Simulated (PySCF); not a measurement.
# SbAt (triplet): the SCF solver's settings

Aim: find out which solver settings change the answer for SbAt (triplet).

Program: PySCF 2.14.0. Level of theory: each script names its method and basis. These are calculated values, not measurements.

2 further runs of the same task are left out: 2 for a known fault of the program.

### Step 1. The starting structure

SbAt (triplet): 2 atoms, charge 0, spin multiplicity 3.

Bond lengths: Sb1–At2 2.929 Å.

### Step 2. The base run

input.py reads:

```python
from pyscf import gto, scf, mp

mol = gto.M(
    atom='Sb 0 0 0; At 0 0 2.929',
    basis='sbkjc',
    ecp={'Sb': 'sbkjc', 'At': 'sbkjc'},
    charge=0,
    spin=2,
    verbose=4,
)
mf = scf.UHF(mol)
mf.kernel()
mp.MP2(mf).kernel()
mf.dip_moment()
print('orbital energies (hartree):', [e[max(0, n-3):n+3].round(4) for e, n in zip(mf.mo_energy, mol.nelec)])
```

Started as:

```bash
OMP_NUM_THREADS=1 python input.py
```

The log of this run is left out.

In short: E(SCF) = -16.225573 Eh, 11 cycles, E(MP2) − E(SCF) = -0.02891 Eh, ⟨S²⟩ = 2.107, μ = 2.63 D (of the SCF density).

The bond length is a typed value, not an optimised one. The triplet is typed in the script; nothing here shows that it is the ground state.

### Step 3. Point-group symmetry on

Run 1 changes point-group symmetry: off → on.

input.py, as its differences from that of step 2:

```diff
@@ -8,2 +8,3 @@
     spin=2,
+    symmetry=True,
     verbose=4,
```

Started as:

```bash
OMP_NUM_THREADS=1 python input.py
```

Log (excerpt; [...] marks lines left out):

```text
[lines on the frontier levels of each cycle are left out]
PySCF version 2.14.0

[INPUT] verbose = 4
[INPUT] num. atoms = 2
[INPUT] num. electrons = 12
[INPUT] charge = 0
[INPUT] spin (= nelec alpha-beta = 2S) = 2
[INPUT] symmetry True subgroup None
[INPUT] Mole.unit = angstrom
[INPUT] Symbol           X                Y                Z      unit          X                Y                Z       unit  Magmom
[INPUT]  1 Sb     0.000000000000   0.000000000000   0.000000000000 AA    0.000000000000   0.000000000000   0.000000000000 Bohr   0.0
[INPUT]  2 At     0.000000000000   0.000000000000   2.929000000000 AA    0.000000000000   0.000000000000   5.535007818851 Bohr   0.0

nuclear repulsion = 6.32338763475589
point group symmetry = Coov
symmetry origin: [0.         0.         3.45937989]
symmetry axis x: [1. 0. 0.]
symmetry axis y: [0. 1. 0.]
symmetry axis z: [0. 0. 1.]
num. orbitals of irrep A1 = 8
num. orbitals of irrep E1x = 4
num. orbitals of irrep E1y = 4
number of shells = 8
number of NR pGTOs = 40
number of NR cGTOs = 16
basis = sbkjc
ecp = {'Sb': 'sbkjc', 'At': 'sbkjc'}

******** <class 'pyscf.scf.uhf_symm.SymAdaptedUHF'> ********
method = SymAdaptedUHF
initial guess = minao
damping factor = 0
level_shift factor = 0
DIIS = <class 'pyscf.scf.diis.CDIIS'>
diis_start_cycle = 1
diis_space = 8
diis_damp = 0
SCF conv_tol = 1e-09
SCF conv_tol_grad = None
SCF max_cycles = 50
direct_scf = True
direct_scf_tol = 1e-13
number electrons alpha = 7  beta = 5
Freeze 0 electrons in irreps []
    12 free electrons in irreps A1 E1x E1y
Set gradient conv threshold to 3.16228e-05
init E= -15.726732978092

cycle= 1 E= -16.1933059593784  delta_E= -0.467  |g|= 0.124  |ddm|= 1.54
cycle= 2 E= -16.2196588974766  delta_E= -0.0264  |g|= 0.0447  |ddm|= 0.465
cycle= 3 E= -16.2231185643313  delta_E= -0.00346  |g|= 0.0161  |ddm|= 0.114
cycle= 4 E= -16.224190120669  delta_E= -0.00107  |g|= 0.00851  |ddm|= 0.0788
cycle= 5 E= -16.2246653823544  delta_E= -0.000475  |g|= 0.0065  |ddm|= 0.0477
cycle= 6 E= -16.2252099478474  delta_E= -0.000545  |g|= 0.00432  |ddm|= 0.0771
cycle= 7 E= -16.2255649322719  delta_E= -0.000355  |g|= 0.00116  |ddm|= 0.111
cycle= 8 E= -16.2255711191261  delta_E= -6.19e-06  |g|= 0.000444  |ddm|= 0.00784
cycle= 9 E= -16.2255733825753  delta_E= -2.26e-06  |g|= 5.54e-05  |ddm|= 0.00932
cycle= 10 E= -16.2255733900346  delta_E= -7.46e-09  |g|= 1.1e-05  |ddm|= 0.000299
cycle= 11 E= -16.2255733903963  delta_E= -3.62e-10  |g|= 4.12e-06  |ddm|= 0.000128
Extra cycle  E= -16.2255733904434  delta_E= -4.71e-11  |g|= 2.3e-06  |ddm|= 1.38e-05
converged SCF energy = -16.2255733904434  <S^2> = 2.1068504  2S+1 = 3.0704074

******** <class 'pyscf.mp.ump2.UMP2'> ********
nocc = (np.int64(7), np.int64(5)), nmo = (16, 16)
E(UMP2) = -16.2544865139734  E_corr = -0.0289131235299823
E(SCS-UMP2) = -16.2554883858295  E_corr = -0.0299149953861088
E_corr(same-spin) = -0.00551625328831151
E_corr(oppo-spin) = -0.0233968702416708
Dipole moment(X, Y, Z, Debye):  0.00000,  0.00000, -2.62817
orbital energies (hartree): [array([-0.3816, -0.3242, -0.3242, -0.0145,  0.2246,  0.2246]), array([-0.3732, -0.3557, -0.3557, -0.0013, -0.0013,  0.0212])]
```

Run time: 0.79 s. Hardware: 1 thread of Arm Neoverse V1, shared host.

This run: E(SCF) = -16.225573 Eh (no change), 11 cycles, E(MP2) − E(SCF) = -0.02891 Eh, ⟨S²⟩ = 2.107, μ = 2.63 D (of the SCF density).

### Step 4. Damping 0.2

Run 2 changes damping: none → 0.2.

input.py, as its differences from that of step 2:

```diff
@@ -11,2 +11,4 @@
 mf = scf.UHF(mol)
+mf.damp = 0.2
+mf.diis_start_cycle = 8
 mf.kernel()
```

Started as:

```bash
OMP_NUM_THREADS=1 python input.py
```

Log:

```text
[... 7 set-up lines left out, the same as in an earlier log ...]
[INPUT] symmetry False subgroup None
[... 12 set-up lines left out, the same as in an earlier log ...]
******** <class 'pyscf.scf.uhf.UHF'> ********
method = UHF
[... 1 set-up line left out, the same as in an earlier log ...]
damping factor = 0.2
[... 2 set-up lines left out, the same as in an earlier log ...]
diis_start_cycle = 8
[... 9 set-up lines left out, the same as in an earlier log ...]
init E= -15.726732978092
[... the frontier-level lines of each cycle are left out ...]

cycle= 1 E= -16.1933059593784  delta_E= -0.467  |g|= 0.124  |ddm|= 1.54
cycle= 2 E= -16.2203812975581  delta_E= -0.0271  |g|= 0.0333  |ddm|= 0.391
cycle= 3 E= -16.2228263236549  delta_E= -0.00245  |g|= 0.0177  |ddm|= 0.0955
cycle= 4 E= -16.2236904015864  delta_E= -0.000864  |g|= 0.012  |ddm|= 0.051
cycle= 5 E= -16.224135525655  delta_E= -0.000445  |g|= 0.00919  |ddm|= 0.0329
cycle= 6 E= -16.2244214467792  delta_E= -0.000286  |g|= 0.0077  |ddm|= 0.0253
cycle= 7 E= -16.2246323810119  delta_E= -0.000211  |g|= 0.00677  |ddm|= 0.0215
cycle= 8 E= -16.2248386453032  delta_E= -0.000206  |g|= 0.00593  |ddm|= 0.0241
cycle= 9 E= -16.2249992736129  delta_E= -0.000161  |g|= 0.00527  |ddm|= 0.0215
cycle= 10 E= -16.2255501220324  delta_E= -0.000551  |g|= 0.00162  |ddm|= 0.132
cycle= 11 E= -16.225566395658  delta_E= -1.63e-05  |g|= 0.000826  |ddm|= 0.0138
cycle= 12 E= -16.2255727289729  delta_E= -6.33e-06  |g|= 0.000268  |ddm|= 0.0115
cycle= 13 E= -16.2255733836106  delta_E= -6.55e-07  |g|= 5.05e-05  |ddm|= 0.00493
cycle= 14 E= -16.2255733894276  delta_E= -5.82e-09  |g|= 1.47e-05  |ddm|= 0.000319
cycle= 15 E= -16.2255733904676  delta_E= -1.04e-09  |g|= 1.68e-06  |ddm|= 0.000145
cycle= 16 E= -16.2255733905022  delta_E= -3.46e-11  |g|= 2.94e-07  |ddm|= 3.75e-05
Extra cycle  E= -16.2255733905024  delta_E= -1.42e-13  |g|= 9.1e-08  |ddm|= 1e-06
converged SCF energy = -16.2255733905024  <S^2> = 2.1068239  2S+1 = 3.0703901

******** <class 'pyscf.mp.ump2.UMP2'> ********
nocc = (np.int64(7), np.int64(5)), nmo = (16, 16)
E(UMP2) = -16.2544873064277  E_corr = -0.0289139159253055
E(SCS-UMP2) = -16.2554892474733  E_corr = -0.0299158569709519
E_corr(same-spin) = -0.00551635631470926
E_corr(oppo-spin) = -0.0233975596105962
Dipole moment(X, Y, Z, Debye):  0.00000, -0.00000, -2.62820
orbital energies (hartree): [array([-0.3816, -0.3242, -0.3242, -0.0145,  0.2246,  0.2246]), array([-0.3732, -0.3557, -0.3557, -0.0013, -0.0013,  0.0212])]
```

It took 0.8 s on 1 thread of Arm Neoverse V1, shared host.

This run: E(SCF) = -16.225573 Eh (no change), 16 cycles, E(MP2) − E(SCF) = -0.02891 Eh, ⟨S²⟩ = 2.107, μ = 2.63 D (of the SCF density).

The script also starts DIIS later, which adds to the count of cycles.

### Step 5. Level shift 1 hartree

Run 3 changes level shift: none → 1 hartree.

input.py, as its differences from that of step 2:

```diff
@@ -11,2 +11,3 @@
 mf = scf.UHF(mol)
+mf.level_shift = 1.0
 mf.kernel()
```

Started as:

```bash
OMP_NUM_THREADS=1 python input.py
```

Log (excerpt; [...] marks lines left out):

```text
[... 24 set-up lines left out, the same as in an earlier log ...]
level_shift factor = 1.0
[... 11 set-up lines left out, the same as in an earlier log ...]
init E= -15.726732978092
[... the frontier-level lines of each cycle are left out ...]

cycle= 1 E= -16.1680594261416  delta_E= -0.441  |g|= 0.181  |ddm|= 1.32
cycle= 2 E= -16.2004026915357  delta_E= -0.0323  |g|= 0.112  |ddm|= 0.265
cycle= 3 E= -16.2133652870067  delta_E= -0.013  |g|= 0.0721  |ddm|= 0.156
cycle= 4 E= -16.2190969781593  delta_E= -0.00573  |g|= 0.0474  |ddm|= 0.0991
cycle= 5 E= -16.2216505332541  delta_E= -0.00255  |g|= 0.0326  |ddm|= 0.0636
cycle= 6 E= -16.2229913281068  delta_E= -0.00134  |g|= 0.023  |ddm|= 0.0467
cycle= 7 E= -16.2238564540483  delta_E= -0.000865  |g|= 0.0169  |ddm|= 0.0453
cycle= 8 E= -16.2243736920782  delta_E= -0.000517  |g|= 0.0128  |ddm|= 0.0353
cycle= 9 E= -16.2248007843158  delta_E= -0.000427  |g|= 0.01  |ddm|= 0.0419
cycle= 10 E= -16.2250794896105  delta_E= -0.000279  |g|= 0.00795  |ddm|= 0.0352
[... 12 lines of further cycles left out ...]
cycle= 23 E= -16.2255732120243  delta_E= -1.57e-07  |g|= 0.000221  |ddm|= 0.00086
cycle= 24 E= -16.2255732952442  delta_E= -8.32e-08  |g|= 0.000161  |ddm|= 0.000616
cycle= 25 E= -16.2255733396372  delta_E= -4.44e-08  |g|= 0.000118  |ddm|= 0.000444
cycle= 26 E= -16.2255733632995  delta_E= -2.37e-08  |g|= 8.62e-05  |ddm|= 0.000321
cycle= 27 E= -16.2255733759099  delta_E= -1.26e-08  |g|= 6.31e-05  |ddm|= 0.000234
cycle= 28 E= -16.2255733826908  delta_E= -6.78e-09  |g|= 4.63e-05  |ddm|= 0.000171
cycle= 29 E= -16.2255733863031  delta_E= -3.61e-09  |g|= 3.39e-05  |ddm|= 0.000123
cycle= 30 E= -16.2255733882431  delta_E= -1.94e-09  |g|= 2.49e-05  |ddm|= 8.93e-05
cycle= 31 E= -16.2255733892857  delta_E= -1.04e-09  |g|= 1.82e-05  |ddm|= 6.52e-05
cycle= 32 E= -16.2255733898447  delta_E= -5.59e-10  |g|= 1.33e-05  |ddm|= 4.73e-05
Extra cycle  E= -16.2255733902903  delta_E= -4.46e-10  |g|= 5.19e-06  |ddm|= 6.44e-05
converged SCF energy = -16.2255733902903  <S^2> = 2.1067808  2S+1 = 3.0703621

******** <class 'pyscf.mp.ump2.UMP2'> ********
nocc = (np.int64(7), np.int64(5)), nmo = (16, 16)
E(UMP2) = -16.2544889059055  E_corr = -0.0289155156152193
E(SCS-UMP2) = -16.2554909093132  E_corr = -0.0299175190229975
E_corr(same-spin) = -0.00551665351761421
E_corr(oppo-spin) = -0.0233988620976051
Dipole moment(X, Y, Z, Debye):  0.00000,  0.00000, -2.62837
orbital energies (hartree): [array([-0.3816, -0.3242, -0.3242, -0.0145,  0.2246,  0.2246]), array([-0.3732, -0.3557, -0.3557, -0.0013, -0.0013,  0.0212])]
```

Wall time 0.88 s (1 thread of Arm Neoverse V1, shared host).

This run: E(SCF) = -16.225573 Eh (no change), 32 cycles, E(MP2) − E(SCF) = -0.02892 Eh, ⟨S²⟩ = 2.107, μ = 2.63 D (of the SCF density).

### Step 6. Initial guess huckel

Run 4 changes initial guess: minao → huckel.

input.py, as its differences from that of step 2:

```diff
@@ -11,2 +11,3 @@
 mf = scf.UHF(mol)
+mf.init_guess = 'huckel'
 mf.kernel()
```

Started as:

```bash
OMP_NUM_THREADS=1 python input.py
```

Log:

```text
[... 22 set-up lines left out, the same as in an earlier log ...]
initial guess = huckel
[... 13 set-up lines left out, the same as in an earlier log ...]
Initial guess from on-the-fly Huckel, doi:10.1021/acs.jctc.8b01089.
Spherically averaged atomic HF for {'At', 'Sb'}
[... 1 set-up line left out, the same as in an earlier log ...]
******** <class 'pyscf.scf.atom_hf.AtomSphAverageRHF'> ********
method = AtomSphAverageRHF
[... 12 set-up lines left out, the same as in an earlier log ...]
atom = Sb
[... 1 set-up line left out, the same as in an earlier log ...]
Initial guess from minao.
init E= -4.90612511283374
cycle= 1 E= -5.0213480447572  delta_E= -0.115  |g|=    0  |ddm|= 1.37
cycle= 2 E= -5.02181151976992  delta_E= -0.000463  |g|=    0  |ddm|= 0.0718
cycle= 3 E= -5.02181728644803  delta_E= -5.77e-06  |g|=    0  |ddm|= 0.00894
cycle= 4 E= -5.02181737866824  delta_E= -9.22e-08  |g|=    0  |ddm|= 0.00116
cycle= 5 E= -5.0218173786687  delta_E= -4.57e-13  |g|=    0  |ddm|= 1.34e-06
Extra cycle  E= -5.02181737866882  delta_E= -1.2e-13  |g|=    0  |ddm|= 1.23e-06
Atomic HF for atom  Sb  converged. SCF energy = -5.02181737866882

******** <class 'pyscf.scf.atom_hf.AtomSphAverageRHF'> ********
method = AtomSphAverageRHF
initial guess = minao
damping factor = 0
level_shift factor = 0
DIIS = <class 'pyscf.scf.diis.CDIIS'>
diis_start_cycle = 1
diis_space = 8
diis_damp = 0
SCF conv_tol = 1e-09
SCF conv_tol_grad = None
SCF max_cycles = 50
direct_scf = True
direct_scf_tol = 1e-13
atom = At
Set gradient conv threshold to 3.16228e-05
Initial guess from minao.
init E= -10.7144406347675
cycle= 1 E= -10.7747574514235  delta_E= -0.0603  |g|=    0  |ddm|= 1.04
cycle= 2 E= -10.7748354586056  delta_E= -7.8e-05  |g|=    0  |ddm|= 0.035
cycle= 3 E= -10.7748356747684  delta_E= -2.16e-07  |g|=    0  |ddm|= 0.0015
cycle= 4 E= -10.7748356789245  delta_E= -4.16e-09  |g|=    0  |ddm|= 0.000242
cycle= 5 E= -10.7748356789245  delta_E= 1.78e-15  |g|=    0  |ddm|= 3.34e-08
Extra cycle  E= -10.7748356789245  delta_E= -3.55e-15  |g|=    0  |ddm|= 2.48e-08
Atomic HF for atom  At  converged. SCF energy = -10.7748356789245

[... the frontier-level lines of each cycle are left out ...]

init E= -16.1584713191024
cycle= 1 E= -16.2186174632631  delta_E= -0.0601  |g|= 0.0558  |ddm|= 0.625
cycle= 2 E= -16.2230946777208  delta_E= -0.00448  |g|= 0.0192  |ddm|= 0.163
cycle= 3 E= -16.2239620512386  delta_E= -0.000867  |g|= 0.00994  |ddm|= 0.056
cycle= 4 E= -16.2245531779645  delta_E= -0.000591  |g|= 0.00695  |ddm|= 0.0505
cycle= 5 E= -16.2251033522898  delta_E= -0.00055  |g|= 0.00486  |ddm|= 0.0716
cycle= 6 E= -16.225553680594  delta_E= -0.00045  |g|= 0.00138  |ddm|= 0.117
cycle= 7 E= -16.2255727352273  delta_E= -1.91e-05  |g|= 0.000335  |ddm|= 0.023
cycle= 8 E= -16.2255733786977  delta_E= -6.43e-07  |g|= 5.47e-05  |ddm|= 0.00405
cycle= 9 E= -16.2255733901549  delta_E= -1.15e-08  |g|= 1.05e-05  |ddm|= 0.000494
cycle= 10 E= -16.2255733904412  delta_E= -2.86e-10  |g|= 2.97e-06  |ddm|= 0.000103
Extra cycle  E= -16.2255733904685  delta_E= -2.73e-11  |g|= 1.75e-06  |ddm|= 1.14e-05
converged SCF energy = -16.2255733904685  <S^2> = 2.106806  2S+1 = 3.0703785

******** <class 'pyscf.mp.ump2.UMP2'> ********
nocc = (np.int64(7), np.int64(5)), nmo = (16, 16)
E(UMP2) = -16.2544878510707  E_corr = -0.0289144606022161
E(SCS-UMP2) = -16.2554898252575  E_corr = -0.0299164347889862
E_corr(same-spin) = -0.00551644376962294
E_corr(oppo-spin) = -0.0233980168325932
Dipole moment(X, Y, Z, Debye):  0.00000, -0.00000, -2.62827
orbital energies (hartree): [array([-0.3816, -0.3242, -0.3242, -0.0145,  0.2246,  0.2246]), array([-0.3732, -0.3557, -0.3557, -0.0013, -0.0013,  0.0212])]
```

Run time: 0.86 s. Hardware: 1 thread of Arm Neoverse V1, shared host.

Result: E(SCF) = -16.225573 Eh (no change), 10 cycles, E(MP2) − E(SCF) = -0.02891 Eh, ⟨S²⟩ = 2.107, μ = 2.63 D (of the SCF density).

### Step 7. Comparison

| run | E(SCF) (hartree) | from base (eV) | cycles | gap, α spin (eV) | SCF dipole (D) | after the SCF |
| --- | --- | --- | --- | --- | --- | --- |
| base | -16.225573 | 0 | 11 | 8.43 | 2.63 | MP2 correlation -0.787 eV |
| point-group symmetry on | -16.225573 | 0.0000 | 11 | 8.43 | 2.63 | MP2 correlation -0.787 eV |
| damping 0.2 | -16.225573 | 0.0000 | 16 | 8.43 | 2.63 | MP2 correlation -0.787 eV |
| level shift 1 hartree | -16.225573 | 0.0000 | 32 | 8.43 | 2.63 | MP2 correlation -0.787 eV |
| initial guess huckel | -16.225573 | 0.0000 | 10 | 8.43 | 2.63 | MP2 correlation -0.787 eV |

Wall time on 1 thread of Arm Neoverse V1, shared host, start-up included: base 0.84 s; point-group symmetry on 0.79 s; damping 0.2 0.8 s; level shift 1 hartree 0.88 s; initial guess huckel 0.86 s.

Distance from each run's final energy (log10 hartree) by cycle:

| run | cycle 1 | cycle 2 | cycle 3 | cycle 5 | cycle 8 | cycle 12 |
| --- | --- | --- | --- | --- | --- | --- |
| base | -1.5 | -2.2 | -2.6 | -3.0 | -5.6 | done |
| point-group symmetry on | -1.5 | -2.2 | -2.6 | -3.0 | -5.6 | done |
| damping 0.2 | -1.5 | -2.3 | -2.6 | -2.8 | -3.1 | -6.2 |
| level shift 1 hartree | -1.2 | -1.6 | -1.9 | -2.4 | -2.9 | -3.8 |
| initial guess huckel | -2.2 | -2.6 | -2.8 | -3.3 | -7.9 | done |

With point-group symmetry on or damping 0.2 or level shift 1 hartree or initial guess huckel the SCF ends at the base energy. The base needs 11 cycles and the run with level shift 1 hartree needs 32.
